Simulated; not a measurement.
# VClO: properties at the relaxed cell, part 3 of 4

The task, for VClO: repeat the electronic structure at other levels of theory.

DFT PBE+D3(BJ), scalar-relativistic, plane waves, PAW. Earlier steps stand in the parts before. Steps at another level of theory say so in their titles or inputs.

### 4 The same geometry with LDA

The input, input.yaml:

```yaml
crystal:
  lattice:
    - [3.3244457091, 0.0, 0.0]
    - [0.0, 3.742380124, 0.0]
    - [0.0, 0.0, 7.7913299471]
  atoms:
    - { symbol: V, position: [0.0, 0.5, 0.11697423], spin: 1.64 }
    - { symbol: V, position: [0.5, 0.0, 0.88302577], spin: 1.64 }
    - { symbol: Cl, position: [0.5, 0.5, 0.3305035748] }
    - { symbol: Cl, position: [0.0, 0.0, 0.6694964252] }
    - { symbol: O, position: [0.5, 0.5, 0.9500568453] }
    - { symbol: O, position: [0.0, 0.0, 0.0499431547] }
basis:
  ecutwfc: 420
kpoints:
  mp_grid: { grid: [12, 10, 6] }
  band_path:
    path:
      - [[0.0, 0.0, 0.0], [0.5, 0.0, 0.0], [0.5, 0.5, 0.0], [0.0, 0.5, 0.0], [0.0, 0.0, 0.0], [0.0, 0.0, 0.5], [0.5, 0.0, 0.5], [0.5, 0.5, 0.5], [0.0, 0.5, 0.5], [0.0, 0.0, 0.5]]
      - [[0.5, 0.0, 0.0], [0.5, 0.0, 0.5]]
      - [[0.0, 0.5, 0.0], [0.0, 0.5, 0.5]]
      - [[0.5, 0.5, 0.0], [0.5, 0.5, 0.5]]
    npoints: 14
hamiltonian:
  xc: lda
scf:
  occupations: { method: gaussian, width: 0.1 }
  n_extra_bands: 15
output:
  forces: true
  stress: true
  eigenvalues: true
  populations: true
  dos: { projected: true, de: 0.02, nscf_kmesh: { grid: [18, 15, 9] } }
  bader: true
  write_density: true
  write_potential: true
  elf: true
  volumetric_format: npy
magnetization:
  spin_polarized: true
```

Started as:

```
> dft run input.yaml --threads 2 --pin off --max-ram 5120MiB --backend cpu --events-out ev --progress --plain --runs-dir out
```

Output:

```text
Warning: RAYON_NUM_THREADS=2 ignored (pool sized by the plan → 2); use --threads N
scf.n_extra_bands = 15 over 26 filled bands (N_el = 52.0): the run solves 41 bands
Engine: dft, aarch64-unknown-linux-gnu
Pseudopotentials: kind: paw
Pseudopotential: V, paw, valence charge 13, recommended cutoff 420 eV (normal), V.paw
Pseudopotential: Cl, paw, valence charge 7, recommended cutoff 420 eV (normal), Cl.paw
Pseudopotential: O, paw, valence charge 6, recommended cutoff 420 eV (normal), O.paw
Functional definition: SPW92
  exchange = slater_x
  correlation = pw_c
Crystal: 6 atoms, lattice volume = 96.935 Å³
Basis set: ecut = 420 eV, 1917 PW (Γ)
Bands: 41, of which v1, the nominal top of the filled ones, is band 26 counted from 1 (25 counted from 0)
Symmetry: 8 space group operations
Space group: Pmmn (ITA 59), of the structure as read, at distance tolerance 4.6e-5 Å
Magnetic group: BNS 59.405 (UNI 503), of the structure as read, at distance tolerance 4.6e-5 Å
k-points: 168 of 720
Non-local potential: V, projectors of the file, l = 0: 3, l = 1: 2, l = 2: 3, l = 3: 1
Non-local potential: Cl, projectors of the file, l = 0: 2, l = 1: 2, l = 2: 2
Non-local potential: O, projectors of the file, l = 0: 2, l = 1: 2, l = 2: 1
PAW form: soft (Blöchl's): semilocal exchange-correlation on the pseudo side does not see the compensation charge
PAW frozen core: V, regenerated for the run's functional, and the local potential with it (the file was generated under x = pbe(κ = 0.804, μ = 0.2195149727645171), c = pbe(β = 0.06672455060314922))
PAW frozen core: Cl, regenerated for the run's functional, and the local potential with it (the file was generated under x = pbe(κ = 0.804, μ = 0.2195149727645171), c = pbe(β = 0.06672455060314922))
PAW frozen core: O, regenerated for the run's functional, and the local potential with it (the file was generated under x = pbe(κ = 0.804, μ = 0.2195149727645171), c = pbe(β = 0.06672455060314922))
PAW one-centre angular grid: V, 590 points (default); XC on 64 Gauss nodes
PAW one-centre angular grid: Cl, 110 points (default); XC on 64 Gauss nodes
PAW one-centre angular grid: O, 110 points (default); XC on 64 Gauss nodes
Initial density: superposition of atomic densities (chi_scale 0.1, normalization cell, long waves kept (reshape's long-wave potential 0.49 eV rms))
Starting moments: Σ|m| = 3.28 μB on 2 of 6 sites
Initial wavefunctions: pseudopotential atomic-orbital guess
Functional: x = slater, c = lda
SCF iter   1: F=—  HF=-8927.922389 eV  |F-HF|=—  |Δ(HF+E_count)|=         —  Δρ=9.25e-2 (↑9.25e-2 ↓3.51e-2)  dr2=4.30e1  dr2_m=1.32e0  M=4.000 μB ∫|m|=5.002 μB  β_m=0.30  ethr=3.10e-3  ⟨swp⟩=5.9  Hψ=57795  notcnv=0  defer=303
Mixer restart at iter 1: flushing history
preconditioner: auto → Resta (q_TF=auto, 2.459 Å⁻¹)  ε∞=4.4  [insulator: Δε(μ)=0.112 eV  Ē_g=12.243 eV  σ=0.100 eV  W_gap=0.55  n_scr=22 (ndim 8)  ℏωp=22.6 eV  f_vac=0.051  D(μ)=0.68/eV (n_scr^D=2)  ε∞_Penn≈4.4]
spin=Collinear: Resta preconditioning applied to the charge; magnetization (m = ρ↑ − ρ↓) channel mixes plain (no charge-response kernel on spin).
SCF iter   2: F=—  HF=-8925.890414 eV  |F-HF|=—  |Δ(HF+E_count)|=    2.03e0  Δρ=2.98e-2 (↑2.98e-2 ↓1.64e-2)  dr2=3.33e0  dr2_m=2.26e-1  M=4.000 μB ∫|m|=4.169 μB  β_m=0.34  ethr=3.10e-3  ⟨swp⟩=2.8  Hψ=27283  notcnv=0  defer=2976
preconditioner: auto → Kerker (q_TF=auto, 2.459 Å⁻¹)  [metal: Δε(μ)=0.002 eV  Ē_g=12.207 eV  σ=0.100 eV  W_gap=0.01  n_scr=22 (ndim 8)  ℏωp=22.6 eV  f_vac=0.040  D(μ)=4.95/eV (n_scr^D=50)]
spin=Collinear: Kerker preconditioning applied to the charge; magnetization (m = ρ↑ − ρ↓) channel mixes plain (no charge-response kernel on spin).
SCF iter   3: F=—  HF=-8925.411447 eV  |F-HF|=—  |Δ(HF+E_count)|=   4.79e-1  Δρ=1.68e-2 (↑1.68e-2 ↓1.05e-2)  dr2=1.11e0  dr2_m=6.85e-2  M=4.000 μB ∫|m|=4.142 μB  β_m=0.53  ethr=3.10e-3  ⟨swp⟩=2.0  Hψ=18343  notcnv=0  defer=2978
SCF iter   4: F=—  HF=-8925.044551 eV  |F-HF|=—  |Δ(HF+E_count)|=   3.67e-1  Δρ=4.79e-3 (↑4.79e-3 ↓3.38e-3)  dr2=7.31e-2  dr2_m=2.23e-3  M=4.000 μB ∫|m|=4.149 μB  β_m=0.76  ethr=2.13e-3  ⟨swp⟩=2.1  Hψ=18329  notcnv=0  defer=2978
SCF iter   5: F=—  HF=-8925.046680 eV  |F-HF|=—  |Δ(HF+E_count)|=   2.13e-3  Δρ=1.13e-3 (↑1.13e-3 ↓9.40e-4)  dr2=1.35e-2  dr2_m=1.10e-4  M=4.000 μB ∫|m|=4.153 μB  β_m=0.83  ethr=1.41e-4  ⟨swp⟩=2.3  Hψ=22339  notcnv=0  defer=2968
SCF iter   6: F=—  HF=-8925.045090 eV  |F-HF|=—  |Δ(HF+E_count)|=   1.59e-3  Δρ=6.64e-4 (↑6.64e-4 ↓4.05e-4)  dr2=2.67e-3  dr2_m=4.08e-5  M=4.000 μB ∫|m|=4.152 μB  β_m=0.91  ethr=2.60e-5  ⟨swp⟩=2.0  Hψ=15115  notcnv=0  defer=2968
SCF iter   7: F=—  HF=-8925.045167 eV  |F-HF|=—  |Δ(HF+E_count)|=   7.74e-5  Δρ=3.85e-4 (↑3.85e-4 ↓1.86e-4)  dr2=6.35e-4  dr2_m=1.15e-5  M=4.000 μB ∫|m|=4.152 μB  β_m=0.95  ethr=5.14e-6  ⟨swp⟩=1.0  Hψ=13777  notcnv=0  defer=2968
SCF iter   8: F=—  HF=-8925.045129 eV  |F-HF|=—  |Δ(HF+E_count)|=   3.79e-5  Δρ=2.04e-4 (↑2.04e-4 ↓1.54e-4)  dr2=1.28e-4  dr2_m=1.24e-6  M=4.000 μB ∫|m|=4.151 μB  β_m=0.80  ethr=1.22e-6  ⟨swp⟩=2.5  Hψ=21966  notcnv=0  defer=2968
SCF iter   9: F=—  HF=-8925.045112 eV  |F-HF|=—  |Δ(HF+E_count)|=   1.68e-5  Δρ=7.04e-5 (↑7.04e-5 ↓3.65e-5)  dr2=2.45e-5  dr2_m=5.15e-7  M=4.000 μB ∫|m|=4.152 μB  β_m=0.86  ethr=2.46e-7  ⟨swp⟩=2.2  Hψ=18995  notcnv=0  defer=2968
SCF iter  10: F=—  HF=-8925.045111 eV  |F-HF|=—  |Δ(HF+E_count)|=   1.37e-6  Δρ=1.74e-5 (↑1.74e-5 ↓1.60e-5)  dr2=2.26e-6  dr2_m=2.04e-8  M=4.000 μB ∫|m|=4.152 μB  β_m=0.93  ethr=4.72e-8  ⟨swp⟩=1.5  Hψ=14418  notcnv=0  defer=2968
SCF iter  11: F=—  HF=-8925.045111 eV  |F-HF|=—  |Δ(HF+E_count)|=   2.25e-7  Δρ=5.85e-6 (↑5.85e-6 ↓3.06e-6)  dr2=7.20e-8  dr2_m=4.28e-9  M=4.000 μB ∫|m|=4.152 μB  β_m=0.96  ethr=4.35e-9  ⟨swp⟩=1.1  Hψ=13951  notcnv=0  defer=2968
SCF iter  12: F=-8925.045111 eV  HF=-8925.045111 eV  |F-HF|=4.86e-9  |Δ(HF+E_count)|=   1.92e-8  Δρ=1.87e-6 (↑1.87e-6 ↓1.24e-6)  dr2=9.55e-9  dr2_m=1.72e-10  M=4.000 μB ∫|m|=4.152 μB  ethr=1.39e-10  ⟨swp⟩=13.0  Hψ=101390  notcnv=0
SCF 1 converged in 12 iterations: F = -8925.045111 eV  dr2 = 9.55e-9
NSCF: frozen V_eff on 172 k-points
NSCF: frozen V_eff on 400 k-points
SCF converged after 12 iterations
Magnetization: 4.0000 μB (28.0000 up, 24.0000 down)
Absolute magnetization: 4.1517 μB (∫|ρ↑−ρ↓|, with the PAW one-centre terms)
Spin contamination: 0.0285 ħ² per cell (⟨S²⟩ above its minimum at these occupations)
Per-site moments (μB) at R_I (Å): [(1.4765934788936725, 0.801366483214911), (1.4765934788936725, 0.8013664832149109), (-0.001729819425388562, 0.9701038771383516), (-0.001729819425388646, 0.9701038771383518), (-0.01273035944095523, 0.8013664832149109), (-0.012730359440955269, 0.801366483214911)]
Free energy (F): -8925.045111 eV
Harris-Foulkes:  -8925.045111 eV  (|F-HF|=4.86e-9)
Internal energy: -8925.019384 eV  (E = F + TS)
E sigma→0 (E₀):  -8925.032247 eV
Entropy (-TS):   -0.025727 eV (-4.288 meV/atom)
Fermi energy:    7.616488 eV
--- Per-component energies (eV) ---
  E_band       = -585.522653
  E_kinetic    = 1337.292862
  E_local      = -6298.842340  (includes V_loc(G=0)·N_el)
  E_nonlocal   = 81.075890
  E_hartree    = 2758.222714
  E_xc         = -612.021430
  E_vxc        = -754.642277  (∫ρ·V_xc dr)
  E_paw        = -3668.522545  (= ΣΔE_a)
  E_vpaw       = -466.852957  (= ΣTr[D̂ρ^β])
  E_aug_tail   = 0.005747  (compensation charges beyond the density's cutoff)
  E_ewald      = -2523.497408
  E_core_change = 1.267126  (= ΣΔE_core)
  E_smearing   = -0.025727  (= −TS)
  E_closure    = -0.000000  (closes the sum)
  Σ components = -8925.045111   (vs F -8925.045111, Δ=0.00e0)
--- Forces (eV/Å), atoms counted from 1 ---
  atom   1  V      0.00000000     0.00000000    -0.41104351
  atom   2  V     -0.00000000     0.00000000     0.41104351
  atom   3  Cl     0.00000000     0.00000000    -0.42973014
  atom   4  Cl    -0.00000000     0.00000000     0.42973014
  atom   5  O      0.00000000     0.00000000     0.19859755
  atom   6  O     -0.00000000     0.00000000    -0.19859755
  max |Σ_I F_I| component: 0.00e0 eV/Å
--- Stress (GPa, compression-positive) ---
       -6.599320       0.000000      -0.000000
        0.000000      -6.036026       0.000000
       -0.000000       0.000000      -5.838248
  P = ⅓ Tr σ = -6.1579 GPa (-61.579 kbar)
--- Band table (eV; the first three rows and the last of 336) ---
  k-point 0 ↑: bands = ["-57.5218", "-57.4967", "-31.8319", "-31.7460", "-31.7103", "-31.6240", "-31.6131", "-31.5628", "-12.5303", "-11.3277", "-8.6238", "-8.4260", "0.4675", "0.8052", "1.2113", "1.2385", "2.8536", "2.8891", "3.6042", "3.7204", "3.8805", "4.2356", "4.2856", "4.5803", "6.4373", "6.8366", "6.9035", "7.3336", "8.2602", "8.5648", "9.1851", "9.4615", "9.4948", "9.7781", "11.4403", "13.0196", "14.8500", "15.0634", "16.2965", "17.2832", "17.3673"]
  k-point 1 ↑: bands = ["-57.5218", "-57.4967", "-31.8319", "-31.7460", "-31.7103", "-31.6240", "-31.6131", "-31.5628", "-12.5300", "-11.3277", "-8.6482", "-8.4007", "0.4676", "0.7229", "1.2392", "1.2937", "2.8734", "2.9293", "3.5934", "3.7596", "3.8954", "4.1762", "4.2334", "4.5536", "6.4374", "6.8335", "6.9173", "7.3336", "8.2364", "8.5878", "9.1609", "9.3998", "9.5622", "9.8249", "11.5707", "12.9805", "14.6455", "15.0658", "16.1901", "17.2572", "17.5613"]
  k-point 2 ↑: bands = ["-57.5218", "-57.4967", "-31.8319", "-31.7460", "-31.7103", "-31.6240", "-31.6131", "-31.5628", "-12.5294", "-11.3277", "-8.6859", "-8.3610", "0.4674", "0.6085", "1.2406", "1.4044", "2.8443", "3.1463", "3.5741", "3.8430", "3.8972", "3.9229", "4.2285", "4.4927", "6.4375", "6.8303", "6.9406", "7.3334", "8.1961", "8.6263", "9.1266", "9.3478", "9.6253", "9.8969", "11.9335", "12.8033", "14.3218", "14.9910", "16.1277", "17.0983", "17.5198"]
  k-point 167 ↓: bands = ["-55.6783", "-55.6783", "-30.2296", "-30.2296", "-29.8040", "-29.8040", "-29.8010", "-29.8010", "-11.3144", "-11.3144", "-7.9989", "-7.9989", "0.0108", "0.0108", "2.0310", "2.0310", "2.4025", "2.4025", "2.4922", "2.4922", "3.2993", "3.2993", "3.9056", "3.9056", "8.5525", "8.5525", "9.2555", "9.2555", "9.6663", "9.6663", "10.4834", "10.4834", "11.1858", "11.1858", "13.9770", "13.9770", "15.1934", "15.1934", "16.8198", "16.8198", "17.5298"]
--- Löwdin populations: 6 sites ---
  site symbol       q [e]    m [muB]
     0      V     11.9054     2.0114
     1      V     11.9054     2.0114
     2     Cl      7.2708    -0.0107
     3     Cl      7.2708    -0.0107
     4      O      6.7143    -0.0225
     5      O      6.7143    -0.0225
  spilling = 0.004213 (of n_electrons = 52.000000)
--- Bader charges: 6 sites ---
  site symbol  charge [e]  shift [e]    m [muB]
     0      V      1.7199     0.0003     1.8514
     1      V      1.7199     0.0003     1.8514
     2     Cl     -0.5493     0.0007     0.0663
     3     Cl     -0.5493     0.0007     0.0663
     4      O     -1.1706     0.0004     0.0823
     5      O     -1.1706     0.0004     0.0823
  estimated error of the sums over rays = 3.3e-4 e
```

Wall time 2.6 min (2 threads of Arm Neoverse V1, shared host); peak memory 1.4 GiB.

By site:

```tsv
atom	moment in the atom's sphere (μB)	Löwdin electrons	Bader charge (e)	Bader volume (Å³)
V1	1.48	11.91	+1.72	8.9
V2	1.48	11.91	+1.72	8.9
Cl3	0.00	7.27	-0.55	27.7
Cl4	0.00	7.27	-0.55	27.7
O5	-0.01	6.71	-1.17	11.8
O6	-0.01	6.71	-1.17	11.8
```

The Löwdin counts miss 0.22 of the 52 electrons, which the atomic orbitals do not span, so they are no charges.

From bands.tsv, the levels nearest the Fermi level at the path's corners, in eV from the Fermi level:

| point | band 25 up | band 26 up | band 27 up | band 28 up | band 29 up | band 30 up | band 25 dn | band 26 dn |
| --- | --- | --- | --- | --- | --- | --- | --- | --- |
| Γ | -1.18 | -0.78 | -0.71 | -0.28 | 0.64 | 0.95 | 0.50 | 0.78 |
| X | -0.33 | -0.33 | -0.22 | -0.22 | 0.28 | 0.28 | 1.14 | 1.14 |
| S | -0.43 | -0.43 | -0.23 | -0.23 | 0.43 | 0.43 | 0.96 | 0.96 |
| Y | -0.96 | -0.96 | 0.11 | 0.11 | 0.27 | 0.27 | 0.71 | 0.71 |
| Γ | -1.18 | -0.78 | -0.71 | -0.28 | 0.64 | 0.95 | 0.50 | 0.78 |
| Z | -1.18 | -0.79 | -0.67 | -0.28 | 0.56 | 1.03 | 0.50 | 0.87 |
| U | -0.34 | -0.34 | -0.23 | -0.23 | 0.29 | 0.29 | 1.15 | 1.15 |
| R | -0.46 | -0.46 | -0.22 | -0.22 | 0.36 | 0.36 | 0.94 | 0.94 |
| T | -0.99 | -0.99 | 0.10 | 0.10 | 0.20 | 0.20 | 0.71 | 0.71 |
| Z | -1.18 | -0.79 | -0.67 | -0.28 | 0.56 | 1.03 | 0.50 | 0.87 |
| X | -0.33 | -0.33 | -0.22 | -0.22 | 0.28 | 0.28 | 1.14 | 1.14 |
| U | -0.34 | -0.34 | -0.23 | -0.23 | 0.29 | 0.29 | 1.15 | 1.15 |
| Y | -0.96 | -0.96 | 0.11 | 0.11 | 0.27 | 0.27 | 0.71 | 0.71 |
| T | -0.99 | -0.99 | 0.10 | 0.10 | 0.20 | 0.20 | 0.71 | 0.71 |
| S | -0.43 | -0.43 | -0.23 | -0.23 | 0.43 | 0.43 | 0.96 | 0.96 |
| R | -0.46 | -0.46 | -0.22 | -0.22 | 0.36 | 0.36 | 0.94 | 0.94 |

Counts of states by energy window (eV from the Fermi level), total and by projection:

```csv
from,to,total,V 3d,Cl 3p,O 2p
-7,-6,4.60,0.88,0.61,2.92
-6,-5,5.28,0.90,2.09,2.10
-5,-4,5.72,0.62,3.21,1.70
-4,-3,6.52,0.41,4.51,1.50
-3,-2,0.00,0.00,0.00,0.00
-2,-1,0.06,0.05,0.00,0.00
-1,0,3.95,3.48,0.19,0.21
0,1,2.98,2.51,0.16,0.22
1,2,6.91,5.80,0.41,0.41
2,3,4.14,2.93,0.31,0.63
3,4,1.97,1.36,0.10,0.37
4,5,0.19,0.01,0.01,0.01
5,6,0.72,0.02,0.03,0.03
```

Below -7 eV lie 26 or so more states.

Density in a lattice plane of the grid's cell (edges 3.32 and 7.79 Å, at 0.000 of the third edge), which holds V and Cl and O.

Ten even steps from ' ' (0.01 e/Å³) to '@' (14.94 e/Å³):
```
        ::--::      
      ..**@@**..    
      ..++%%++..    
        ..::..      
..                  
  ..              ..
                    
..                  
                    
                    
                    
                    
                    
                    
                    
                    
                    
--..              ..
++--..          ..--
--..              ..
```
Columns run along the first of these edges and rows up along the second, over one cell in 10 and 20 even steps from the bottom left corner. Atoms in the plane (fractional): V at (0.50, 0.88), Cl at (0.00, 0.67), O at (0.00, 0.05).

ELF in the same plane.

Ten even steps from ' ' (0.01) to '@' (0.88):
```
%%##--..**%%**..--##
::....**%%%%%%**....
::....++%%%%%%++....
%%##==..==##==..==##
%%@@@@++..::..++@@@@
==##@@%%--..--%%@@##
==##@@%%--  --%%@@##
@@@@@@##::  ::##@@@@
@@@@%%++..  ..++%%@@
##**--..      ..--**
..                  
                    
                    
                    
                    
==--..          ..--
@@%%++::      ::++%%
%%%%%%==..  ..==%%%%
::##@@++......++@@##
%%@@%%::..--..::%%@@
```
Columns run along the first of these edges and rows up along the second, over one cell in 10 and 20 even steps from the bottom left corner. Atoms in the plane (fractional): V at (0.50, 0.88), Cl at (0.00, 0.67), O at (0.00, 0.05).

Both are smooth fields of the valence electrons: close to the nuclei they are not physical.

Spin density (up less down) in a lattice plane of the grid's cell (edges 3.32 and 7.79 Å, at 0.000 of the third edge), which holds V and Cl and O.

Values in e/Å³, 12 rows by 6 columns:
```
 0.01  0.06  0.41  1.75  0.41  0.06
 0.01  0.04  0.20  1.36  0.20  0.04
-0.02  0.00  0.04  0.14  0.04  0.00
 0.00 -0.01  0.00  0.01  0.00 -0.01
 0.01  0.00  0.00  0.00  0.00  0.00
 0.00  0.00  0.00  0.00  0.00  0.00
 0.00  0.00  0.00  0.00  0.00  0.00
 0.00  0.00  0.00  0.00  0.00  0.00
 0.00  0.00  0.00  0.00  0.00  0.00
 0.00  0.00  0.00  0.00  0.00  0.00
-0.01 -0.01  0.01  0.02  0.01 -0.01
 0.01  0.01  0.05  0.22  0.05  0.01
```
Columns run along the first of these edges and rows up along the second, over one cell in 6 and 12 even steps from the bottom left corner. Atoms in the plane (fractional): V at (0.50, 0.88), Cl at (0.00, 0.67), O at (0.00, 0.05).

Maxima of ELF outside the ion cores: 0.90 beside Cl, off the lines to its neighbours, 0.7 Å from Cl; 0.87 in the shell around Cl, 0.8 Å from Cl; 0.84 in the shell around O, 0.6 Å from O.

(Part 3 of 4 ends here.)
